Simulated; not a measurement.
# CH5BOSi: single points with varied inputs

Aim: run CH5BOSi under a spread of inputs, and see what each costs and gives.

The runs use an electronic-structure code, Gaussian basis; the settings change from run to run.

### 1 The relaxed structure

The geometry comes from an earlier relaxation with PBE0-D4 in a triple-zeta def2 set; it is a stationary point, not always the lowest conformer.

9 atoms, charge 0, spin multiplicity 1.

Atoms are counted from 1 here; the program's logs count them from 0.

Bond lengths: O1–C2 1.335 Å, O1–H5 0.963 Å, C2–B3 1.482 Å, C2–H6 1.093 Å, B3–Si4 1.871 Å, B3–H7 1.191 Å, Si4–H8 1.489 Å, Si4–H9 1.489 Å. Angles: C2–O1–H5 111.1°, O1–C2–B3 123.7°, O1–C2–H6 113.6°, B3–C2–H6 122.8°, C2–B3–Si4 104.9°, C2–B3–H7 125.7°, Si4–B3–H7 129.4°, B3–Si4–H8 130.9°, B3–Si4–H9 120.7°, H8–Si4–H9 108.3°.

Geometry (Å):

```xyz
9
charge 0, multiplicity 1
O     0.09199    1.56306   -1.61078
C    -0.10851    0.72614   -0.59054
B     0.75123   -0.44736   -0.31005
Si    0.00110   -1.24214    1.20828
H    -0.57303    2.25921   -1.62285
H    -0.97295    0.98652    0.02529
H     1.70357   -0.77811   -0.94468
H     0.40252   -2.45443    1.97348
H    -1.20732   -0.65907    1.85454
```

### 2 BHLYP/def2-TZVP

Set apart from the defaults: unrestricted orbitals, D3(BJ) with three-body dispersion.

in.yaml

```yaml
crystal:
  periodic: [false, false, false]
  atoms:
    - {symbol: O, position_ang: [0.091994, 1.563061, -1.610778]}
    - {symbol: C, position_ang: [-0.108514, 0.726138, -0.590537]}
    - {symbol: B, position_ang: [0.751232, -0.447361, -0.310052]}
    - {symbol: Si, position_ang: [0.001104, -1.242141, 1.208284]}
    - {symbol: H, position_ang: [-0.573027, 2.259205, -1.622849]}
    - {symbol: H, position_ang: [-0.972953, 0.986518, 0.025290]}
    - {symbol: H, position_ang: [1.703569, -0.778113, -0.944680]}
    - {symbol: H, position_ang: [0.402520, -2.454431, 1.973480]}
    - {symbol: H, position_ang: [-1.207324, -0.659075, 1.854542]}
basis:
  gaussian: {orbitals: def2-TZVP}
magnetization: {spin_polarized: true, initial_magnetization: 0}
hamiltonian: {xc: {name: BHLYP}, dispersion: d3bjatm}
```

Run with:

```console
> dft run in.yaml --threads 2 --pin off --events-out ev --progress --plain --max-ram 4352MiB
```

The log of the run:

```text
Functional definition: BHLYP
  name "BHLYP"
  cite "Becke, J. Chem. Phys. 98, 1372 (1993) doi:10.1063/1.464304"
  cite "Becke, Phys. Rev. A 38, 3098 (1988) doi:10.1103/PhysRevA.38.3098"
  cite "Lee, Yang & Parr, Phys. Rev. B 37, 785 (1988) doi:10.1103/PhysRevB.37.785"
  parameter a = 0.5
  exchange = (1 - a)*b88_x + a*exact_x
  correlation = lyp_c
1105 factors; their error is unknown
mean field evaluation 1: about -11710.6410 eV, gradient 3.4e1 eV
mean field evaluation 2: about -11703.3007 eV, gradient 4.9e1 eV
mean field evaluation 4: about -11716.5832 eV, gradient 2.9e0 eV
mean field evaluation 8: about -11716.6301 eV, gradient 7.5e-2 eV
mean field evaluation 16: about -11716.7171 eV, gradient 7.5e-5 eV
mean field evaluation 32: about -11716.7201 eV, gradient 6.1e-4 eV
mean field -11716.72010543 eV, -430.5815219964 hartree, gradient 2.5e-6 eV, S^2 0.088780; 3 other end points of the search recorded, 0 dependent functions left out
reference -11716.72028244 eV, -430.5815285014 hartree; 19, 19 occupied and 141, 141 virtual orbitals, 1105 factors
Total energy: -11716.96993371 eV, -430.5907030164 hartree
```

It took 13 s on 2 threads of Arm Neoverse V2, shared host; peak memory 0.55 GiB.

⟨S²⟩ 0.089.

### 3 PBEsol/6-31G

Set apart from the defaults: charge +1, multiplicity 2, restricted open-shell orbitals, a grid of angular degree 11, D4 dispersion, high accuracy.

Changes to in.yaml since step 2:

```diff
@@ -13,4 +13,6 @@
 basis:
-  gaussian: {orbitals: def2-TZVP}
-magnetization: {spin_polarized: true, initial_magnetization: 0}
-hamiltonian: {xc: {name: BHLYP}, dispersion: d3bjatm}
+  gaussian: {orbitals: 6-31G, final_grid: {core_spheres: 5, valence_spheres: 4, degree: 11}}
+total_charge: 1
+magnetization: {spin_polarized: false, initial_magnetization: 1}
+hamiltonian: {xc: {name: PBEsol}, dispersion: d4}
+accuracy: high
```

Launched as before.

The log of the run:

```text
Functional definition: PBEsol
  name "PBEsol"
  cite "Perdew et al., Phys. Rev. Lett. 100, 136406 (2008) doi:10.1103/PhysRevLett.100.136406"
  cite "Perdew, Burke & Ernzerhof, Phys. Rev. Lett. 77, 3865 (1996) doi:10.1103/PhysRevLett.77.3865"
  parent pbesol
  exchange = pbesol_x
  correlation = pbesol_c
1249 factors; integrals over basis functions are off by at most 2.9e-9 eV
mean field evaluation 1: about -11639.5241 eV, gradient 9.1e1 eV
mean field evaluation 2: about -11639.4583 eV, gradient 9.1e1 eV
mean field evaluation 4: about -11665.0037 eV, gradient 2.9e1 eV
mean field evaluation 8: about -11668.0205 eV, gradient 1.3e0 eV
mean field evaluation 16: about -11668.0200 eV, gradient 1.9e-4 eV
mean field evaluation 32: about -11622.5994 eV, gradient 4.2e1 eV
mean field -11668.02002662 eV, -428.7918271104 hartree, gradient 5.2e-8 eV, S^2 0.750000; 2 other end points of the search recorded, 0 dependent functions left out
reference -11668.02003003 eV, -428.7918272355 hartree; 19, 18 occupied and 31, 32 virtual orbitals, 1249 factors
Total energy: -11668.06610035 eV, -428.7935202887 hartree
```

Wall time 1.2 s (2 threads of Arm Neoverse V2, shared host); peak memory 0.38 GiB.

### 4 BHLYP/def2-mTZVP

Changes to in.yaml since step 3:

```diff
@@ -13,6 +13,4 @@
 basis:
-  gaussian: {orbitals: 6-31G, final_grid: {core_spheres: 5, valence_spheres: 4, degree: 11}}
-total_charge: 1
-magnetization: {spin_polarized: false, initial_magnetization: 1}
-hamiltonian: {xc: {name: PBEsol}, dispersion: d4}
-accuracy: high
+  gaussian: {orbitals: def2-mTZVP}
+hamiltonian: {xc: {name: BHLYP}}
+output: {forces: true}
```

Launched as before.

The log of the run (excerpt; [...] marks lines left out):

```text
Functional definition: BHLYP
  name "BHLYP"
  cite "Becke, J. Chem. Phys. 98, 1372 (1993) doi:10.1063/1.464304"
  cite "Becke, Phys. Rev. A 38, 3098 (1988) doi:10.1103/PhysRevA.38.3098"
  cite "Lee, Yang & Parr, Phys. Rev. B 37, 785 (1988) doi:10.1103/PhysRevB.37.785"
[...]
925 factors; integrals over basis functions are off by at most 1.1e-3 eV
[...]
mean field -11716.13882175 eV, -430.5601602150 hartree, gradient 6.4e-5 eV, S^2 0.000000; 0 other end points of the search recorded, 0 dependent functions left out
[...]
reference -11716.13899811 eV, -430.5601666962 hartree; 19, 19 occupied and 80, 80 virtual orbitals, 925 factors
Total energy: -11716.13899811 eV, -430.5601666962 hartree
Atom 0 at     0.091994     1.563061    -1.610778 Å, force    -0.331615     0.180419     0.157971 eV/Å
Atom 1 at    -0.108514     0.726138    -0.590537 Å, force    -0.069393    -0.030663     0.097095 eV/Å
Atom 2 at     0.751232    -0.447361    -0.310052 Å, force     0.003246     0.057554    -0.059822 eV/Å
Atom 3 at     0.001104    -1.242141     1.208284 Å, force    -0.059498    -0.152144     0.206969 eV/Å
Atom 4 at    -0.573027     2.259205    -1.622849 Å, force     0.257715    -0.219160    -0.044182 eV/Å
Atom 5 at    -0.972953     0.986518     0.025290 Å, force     0.300571    -0.038337    -0.264346 eV/Å
Atom 6 at     1.703569    -0.778113    -0.944680 Å, force    -0.246729     0.094145     0.156068 eV/Å
Atom 7 at     0.402520    -2.454431     1.973480 Å, force    -0.073532     0.220394    -0.138551 eV/Å
Atom 8 at    -1.207324    -0.659075     1.854542 Å, force     0.219236    -0.112209    -0.111202 eV/Å
Dipole moment:    -0.504610     0.326969     0.186412 e Å
```

It took 1.7 s on 2 threads of Arm Neoverse V2, shared host; peak memory 0.38 GiB.

Largest force 0.409 eV/Å, dipole 3.02 D.

### 5 wPBEh/def2-SVP

Options: atoms shaken by 0.08 Å, finite nuclei, relativity set to none, high accuracy.

in.yaml

```yaml
crystal:
  periodic: [false, false, false]
  atoms:
    - {symbol: O, position_ang: [0.057739, 1.678824, -1.670266]}
    - {symbol: C, position_ang: [-0.099306, 0.741784, -0.563209]}
    - {symbol: B, position_ang: [0.820327, -0.515158, -0.297212]}
    - {symbol: Si, position_ang: [-0.039549, -1.179673, 1.202607]}
    - {symbol: H, position_ang: [-0.570195, 2.391840, -1.558151]}
    - {symbol: H, position_ang: [-0.835729, 0.894486, 0.052669]}
    - {symbol: H, position_ang: [1.775509, -0.876248, -1.018950]}
    - {symbol: H, position_ang: [0.457703, -2.436996, 1.971568]}
    - {symbol: H, position_ang: [-1.226522, -0.678508, 1.876801]}
basis:
  gaussian: {orbitals: def2-SVP, nuclear_model: gaussian}
hamiltonian: {xc: {name: wPBEh}, pseudopotentials: {relativity: none}}
accuracy: high
```

The command is unchanged.

The log of the run (excerpt; [...] marks lines left out):

```text
Functional definition: wPBEh
  name "wPBEh"
  cite "Heyd, Scuseria & Ernzerhof, J. Chem. Phys. 118, 8207 (2003) doi:10.1063/1.1564060"
  cite "Krukau, Vydrov, Izmaylov & Scuseria, J. Chem. Phys. 125, 224106 (2006) doi:10.1063/1.2404663"
  cite "Heyd & Scuseria, J. Chem. Phys. 120, 7274 (2004) doi:10.1063/1.1668634"
  cite "Ernzerhof & Perdew, J. Chem. Phys. 109, 3313 (1998) doi:10.1063/1.476928"
  cite "Perdew, Burke & Ernzerhof, Phys. Rev. Lett. 77, 3865 (1996) doi:10.1103/PhysRevLett.77.3865"
  parent pbe
[...]
1918 factors; integrals over basis functions are off by at most 3.8e-9 eV
101 factors; integrals over basis functions are off by at most 1.9e-9 eV
[...]
mean field -11703.77625029 eV, -430.1058440937 hartree, gradient 1.5e-8 eV, S^2 0.000000; 0 other end points of the search recorded, 0 dependent functions left out
reference -11703.77625364 eV, -430.1058442169 hartree; 19, 19 occupied and 66, 66 virtual orbitals, 1918 factors
Total energy: -11703.77625364 eV, -430.1058442169 hartree
```

Run time: 3.2 s. Hardware: 2 threads of Arm Neoverse V2, shared host; peak memory 0.38 GiB.

### 6 r2SCAN/cc-pVTZ-DK

in.yaml

```yaml
crystal:
  periodic: [false, false, false]
  atoms:
    - {symbol: O, position_ang: [0.091994, 1.563061, -1.610778]}
    - {symbol: C, position_ang: [-0.108514, 0.726138, -0.590537]}
    - {symbol: B, position_ang: [0.751232, -0.447361, -0.310052]}
    - {symbol: Si, position_ang: [0.001104, -1.242141, 1.208284]}
    - {symbol: H, position_ang: [-0.573027, 2.259205, -1.622849]}
    - {symbol: H, position_ang: [-0.972953, 0.986518, 0.025290]}
    - {symbol: H, position_ang: [1.703569, -0.778113, -0.944680]}
    - {symbol: H, position_ang: [0.402520, -2.454431, 1.973480]}
    - {symbol: H, position_ang: [-1.207324, -0.659075, 1.854542]}
basis:
  gaussian: {orbitals: cc-pVTZ-DK}
hamiltonian: {xc: {name: r2SCAN}}
output: {forces: true}
```

The command is unchanged.

The log of the run (excerpt; [...] marks lines left out):

```text
Functional definition: r2SCAN
  name "r2SCAN"
  cite "Furness, Kaplan, Ning, Perdew & Sun, J. Phys. Chem. Lett. 11, 8208 (2020) doi:10.1021/acs.jpclett.0c02405"
  cite "Furness, Kaplan, Ning, Perdew & Sun, J. Phys. Chem. Lett. 11, 9248 (2020) doi:10.1021/acs.jpclett.0c03077"
  parent r2scan
[...]
1114 factors; their error is unknown
[...]
mean field -11734.66185415 eV, -431.2408691005 hartree, gradient 5.4e-5 eV, S^2 0.000000; 0 other end points of the search recorded, 0 dependent functions left out
[...]
reference -11734.66186610 eV, -431.2408695398 hartree; 19, 19 occupied and 175, 175 virtual orbitals, 1114 factors
Total energy: -11734.66186610 eV, -431.2408695398 hartree
Relativity: scalar
Atom 0 at     0.091994     1.563061    -1.610778 Å, force     0.177883     0.150958    -0.325695 eV/Å
Atom 1 at    -0.108514     0.726138    -0.590537 Å, force    -0.138081    -0.119786     0.255053 eV/Å
Atom 2 at     0.751232    -0.447361    -0.310052 Å, force     0.106292    -0.034642    -0.073602 eV/Å
Atom 3 at     0.001104    -1.242141     1.208284 Å, force    -0.003707    -0.103060     0.104577 eV/Å
Atom 4 at    -0.573027     2.259205    -1.622849 Å, force    -0.085901     0.064286     0.024021 eV/Å
Atom 5 at    -0.972953     0.986518     0.025290 Å, force    -0.007184     0.028940    -0.020757 eV/Å
Atom 6 at     1.703569    -0.778113    -0.944680 Å, force    -0.037955     0.024788     0.014086 eV/Å
Atom 7 at     0.402520    -2.454431     1.973480 Å, force     0.009020    -0.023204     0.013674 eV/Å
Atom 8 at    -1.207324    -0.659075     1.854542 Å, force    -0.020368     0.011720     0.008642 eV/Å
Dipole moment:    -0.460954     0.388146     0.083482 e Å
```

It took 4.3 s on 2 threads of Arm Neoverse V2, shared host; peak memory 0.38 GiB.

Largest force 0.401 eV/Å, dipole 2.92 D.

### 7 r2SCAN50/6-31G

Options: atoms shaken by 0.03 Å, a grid of angular degree 11.

in.yaml

```yaml
crystal:
  periodic: [false, false, false]
  atoms:
    - {symbol: O, position_ang: [0.132270, 1.510500, -1.624972]}
    - {symbol: C, position_ang: [-0.127084, 0.715433, -0.589814]}
    - {symbol: B, position_ang: [0.727659, -0.448082, -0.335383]}
    - {symbol: Si, position_ang: [-0.017360, -1.296160, 1.173302]}
    - {symbol: H, position_ang: [-0.572211, 2.239445, -1.592167]}
    - {symbol: H, position_ang: [-1.015055, 1.004253, 0.078678]}
    - {symbol: H, position_ang: [1.740342, -0.720630, -0.936898]}
    - {symbol: H, position_ang: [0.440802, -2.475346, 1.982376]}
    - {symbol: H, position_ang: [-1.187445, -0.664242, 1.841767]}
basis:
  gaussian: {orbitals: 6-31G, final_grid: {core_spheres: 5, valence_spheres: 4, degree: 11}}
hamiltonian: {xc: {name: r2SCAN50}}
```

The command is unchanged.

The log of the run (excerpt; [...] marks lines left out):

```text
Functional definition: r2SCAN50
  name "r2SCAN50"
  cite "Bursch, Neugebauer, Ehlert & Grimme, J. Chem. Phys. 156, 134105 (2022) doi:10.1063/5.0086040"
  cite "Furness, Kaplan, Ning, Perdew & Sun, J. Phys. Chem. Lett. 11, 8208 (2020) doi:10.1021/acs.jpclett.0c02405"
  cite "Furness, Kaplan, Ning, Perdew & Sun, J. Phys. Chem. Lett. 11, 9248 (2020) doi:10.1021/acs.jpclett.0c03077"
  parent r2scan
[...]
628 factors; integrals over basis functions are off by at most 2.1e-4 eV
[...]
mean field -11710.00154110 eV, -430.3346193114 hartree, gradient 2.3e-5 eV, S^2 0.000000; 0 other end points of the search recorded, 0 dependent functions left out
reference -11710.00154601 eV, -430.3346194916 hartree; 19, 19 occupied and 31, 31 virtual orbitals, 628 factors
Total energy: -11710.00154601 eV, -430.3346194916 hartree
```

Run time: 0.7 s. Hardware: 2 threads of Arm Neoverse V2, shared host; peak memory 0.38 GiB.

### 8 wB97M-V/aug-cc-pVDZ

Set apart from the defaults: charge +1, multiplicity 2, atoms shaken by 0.15 Å, density fitting with cc-pVTZ-jkfit.

in.yaml

```yaml
crystal:
  periodic: [false, false, false]
  atoms:
    - {symbol: O, position_ang: [0.174672, 1.557102, -1.634964]}
    - {symbol: C, position_ang: [-0.173993, 1.136912, -0.514974]}
    - {symbol: B, position_ang: [0.722821, -0.306886, -0.257986]}
    - {symbol: Si, position_ang: [-0.122977, -1.210252, 1.289255]}
    - {symbol: H, position_ang: [-0.595733, 2.374167, -1.918988]}
    - {symbol: H, position_ang: [-0.928660, 1.115953, 0.197827]}
    - {symbol: H, position_ang: [1.663286, -0.766702, -0.887603]}
    - {symbol: H, position_ang: [0.581435, -2.193401, 2.105208]}
    - {symbol: H, position_ang: [-1.162771, -0.563623, 1.868110]}
basis:
  gaussian: {orbitals: aug-cc-pVDZ, fitting: {mean_field: cc-pVTZ-jkfit}}
total_charge: 1
magnetization: {spin_polarized: true, initial_magnetization: 1}
hamiltonian: {xc: {name: wB97M-V}}
```

Same command.

The log of the run (excerpt; [...] marks lines left out):

```text
Functional definition: wB97M-V
  name "wB97M-V"
  cite "Mardirossian & Head-Gordon, J. Chem. Phys. 144, 214110 (2016) doi:10.1063/1.4952647"
  cite "Becke, J. Chem. Phys. 107, 8554 (1997) doi:10.1063/1.475007"
  cite "Vydrov & Van Voorhis, J. Chem. Phys. 133, 244103 (2010) doi:10.1063/1.3521275"
  # Of w^i u^j: cxij and so on, Table III.
[...]
  gx(w, u) = 1 - cx + cx01*u + cx10*w
  gss(w, u) = css00 + css04*u^4 + css10*w + css20*w^2 + css43*w^4*u^3
  gos(w, u) = cos00 + cos10*w + (cos20 + cos21*u)*w^2 + (cos60 + cos61*u)*w^6
[...]
      + integral(e_c_pw_mod_opposite_spin*gos(b97_w_opposite, b97_u_opposite)) + vv10(b, c)
508 factors; integrals over basis functions are off by at most 2.5e-1 eV
508 factors; integrals over basis functions are off by at most 4.9e-3 eV
[...]
mean field -11705.33750066 eV, -430.1632189866 hartree, gradient 8.7e-5 eV, S^2 0.752411; 0 other end points of the search recorded, 0 dependent functions left out
reference -11705.33757320 eV, -430.1632216524 hartree; 19, 18 occupied and 122, 123 virtual orbitals, 508 factors
Total energy: -11705.33757320 eV, -430.1632216524 hartree
```

It took 13 s on 2 threads of Arm Neoverse V2, shared host; peak memory 0.5 GiB.

⟨S²⟩ 0.752.

### 9 rPW86-PBE/aug-cc-pVTZ

Set apart from the defaults: D3(BJ) with three-body dispersion, the search for lower states set to full.

in.yaml

```yaml
crystal:
  periodic: [false, false, false]
  atoms:
    - {symbol: O, position_ang: [0.091994, 1.563061, -1.610778]}
    - {symbol: C, position_ang: [-0.108514, 0.726138, -0.590537]}
    - {symbol: B, position_ang: [0.751232, -0.447361, -0.310052]}
    - {symbol: Si, position_ang: [0.001104, -1.242141, 1.208284]}
    - {symbol: H, position_ang: [-0.573027, 2.259205, -1.622849]}
    - {symbol: H, position_ang: [-0.972953, 0.986518, 0.025290]}
    - {symbol: H, position_ang: [1.703569, -0.778113, -0.944680]}
    - {symbol: H, position_ang: [0.402520, -2.454431, 1.973480]}
    - {symbol: H, position_ang: [-1.207324, -0.659075, 1.854542]}
basis:
  gaussian: {orbitals: aug-cc-pVTZ}
hamiltonian: {xc: {name: rPW86-PBE}, dispersion: d3bjatm}
scf: {lower_state_search: full}
```

The command is unchanged.

The log of the run:

```text
Functional definition: rPW86-PBE
  name "rPW86-PBE"
  cite "Murray, Lee & Langreth, J. Chem. Theory Comput. 5, 2754 (2009) doi:10.1021/ct900365q"
  cite "Perdew, Burke & Ernzerhof, Phys. Rev. Lett. 77, 3865 (1996) doi:10.1103/PhysRevLett.77.3865"
  parent pbe
  exchange = rpw86_x
  correlation = pbe_c
1305 factors; their error is unknown
mean field evaluation 1: about -11720.6497 eV, gradient 7.5e1 eV
mean field evaluation 2: about -11579.0956 eV, gradient 2.1e2 eV
mean field evaluation 4: about -11729.4620 eV, gradient 4.4e1 eV
mean field evaluation 8: about -11735.6213 eV, gradient 6.2e-1 eV
mean field evaluation 16: about -11735.5961 eV, gradient 1.4e-3 eV
mean field evaluation 32: about -11688.5848 eV, gradient 6.7e1 eV
mean field -11735.59610258 eV, -431.2752020972 hartree, gradient 3.9e-5 eV, S^2 0.000000; 1 other end points of the search recorded, 0 dependent functions left out
reference -11735.59626759 eV, -431.2752081610 hartree; 19, 19 occupied and 284, 284 virtual orbitals, 1305 factors
Total energy: -11735.76948777 eV, -431.2815738854 hartree
```

Wall time 15 s (2 threads of Arm Neoverse V2, shared host); peak memory 0.59 GiB.

### 10 BLYP/def2-SVPD

Set apart from the defaults: coordinates scaled by 1.25, D4 dispersion.

in.yaml

```yaml
crystal:
  periodic: [false, false, false]
  atoms:
    - {symbol: O, position_ang: [0.114992, 1.953827, -2.013472]}
    - {symbol: C, position_ang: [-0.135642, 0.907672, -0.738171]}
    - {symbol: B, position_ang: [0.939040, -0.559201, -0.387565]}
    - {symbol: Si, position_ang: [0.001380, -1.552677, 1.510355]}
    - {symbol: H, position_ang: [-0.716284, 2.824006, -2.028562]}
    - {symbol: H, position_ang: [-1.216191, 1.233147, 0.031612]}
    - {symbol: H, position_ang: [2.129462, -0.972641, -1.180850]}
    - {symbol: H, position_ang: [0.503150, -3.068039, 2.466850]}
    - {symbol: H, position_ang: [-1.509155, -0.823844, 2.318177]}
basis:
  gaussian: {orbitals: def2-SVPD}
hamiltonian: {xc: {name: BLYP}, dispersion: d4}
output: {forces: true}
```

Same command.

The log of the run (excerpt; [...] marks lines left out):

```text
Functional definition: BLYP
  name "BLYP"
  cite "Becke, Phys. Rev. A 38, 3098 (1988) doi:10.1103/PhysRevA.38.3098"
  cite "Lee, Yang & Parr, Phys. Rev. B 37, 785 (1988) doi:10.1103/PhysRevB.37.785"
[...]
1061 factors; their error is unknown
[...]
mean field -11704.35693021 eV, -430.1271836873 hartree, gradient 1.3e-5 eV, S^2 0.000000; 1 other end points of the search recorded, 0 dependent functions left out
[...]
reference -11704.35735849 eV, -430.1271994263 hartree; 19, 19 occupied and 108, 108 virtual orbitals, 1061 factors
Total energy: -11704.75594074 eV, -430.1418470535 hartree
Atom 0 at     0.114992     1.953827    -2.013472 Å, force    -3.581072     0.443784     3.168004 eV/Å
Atom 1 at    -0.135642     0.907672    -0.738171 Å, force    -0.077096    -0.096683     0.165852 eV/Å
Atom 2 at     0.939040    -0.559201    -0.387565 Å, force    -1.268510     1.957190    -0.654534 eV/Å
Atom 3 at     0.001380    -1.552677     1.510355 Å, force    -0.249122     0.416983    -0.158453 eV/Å
Atom 4 at    -0.716284     2.824006    -2.028562 Å, force     3.231993    -3.784554     0.451693 eV/Å
Atom 5 at    -1.216191     1.233147     0.031612 Å, force     3.216804    -0.852723    -2.405923 eV/Å
Atom 6 at     2.129462    -0.972641    -1.180850 Å, force    -2.693674     0.850012     1.878579 eV/Å
Atom 7 at     0.503150    -3.068039     2.466850 Å, force    -0.652457     2.079871    -1.349091 eV/Å
Atom 8 at    -1.509155    -0.823844     2.318177 Å, force     2.073133    -1.013880    -1.096126 eV/Å
Dipole moment:    -0.363125     0.092963     0.273184 e Å
```

It took 2.3 s on 2 threads of Arm Neoverse V2, shared host; peak memory 0.38 GiB.

Largest force 4.997 eV/Å, dipole 2.23 D.

### 11 All runs side by side

```tsv
level	charge	multiplicity	geometry	functions	energy (eV)	time
BHLYP/def2-TZVP	0	1	relaxed	160	-11716.970	13 s
PBEsol/6-31G	1	2	relaxed	50	-11668.066	1.2 s
BHLYP/def2-mTZVP	0	1	relaxed	99	-11716.139	1.7 s
wPBEh/def2-SVP	0	1	shaken	85	-11703.776	3.2 s
r2SCAN/cc-pVTZ-DK	0	1	relaxed	194	-11734.662	4.3 s
r2SCAN50/6-31G	0	1	shaken	50	-11710.002	0.7 s
wB97M-V/aug-cc-pVDZ	1	2	shaken	141	-11705.338	13 s
rPW86-PBE/aug-cc-pVTZ	0	1	relaxed	303	-11735.769	15 s
BLYP/def2-SVPD	0	1	scaled	127	-11704.756	2.3 s
```

### 12 Summary of results

```
                                         quantity                        value
                                             runs                            9
                                         quickest        r2SCAN50/6-31G, 0.7 s
                                          slowest  rPW86-PBE/aug-cc-pVTZ, 15 s
spread of total energies, same state and geometry                      19.6 eV
                  dipole, same state and geometry               2.92 to 3.02 D
```

In words: Run time spans a factor of 21, from r2SCAN50/6-31G to rPW86-PBE/aug-cc-pVTZ. The jobs differ in tasks and options as well as level. Total energies at one charge and spin differ by 20 eV between levels, so only differences within one level mean anything. Some of these runs are scalar-relativistic and others not, which shifts the totals of all-electron atoms past neon by eV; core potentials, where a basis has them, take the core out of the total altogether. At the PBE0-D4/def2-TZVP geometry and in the same state, runs without warnings or point charges leave forces up to 0.41 eV/Å (BHLYP/def2-mTZVP), against 5.0 eV/Å where the atoms were moved.
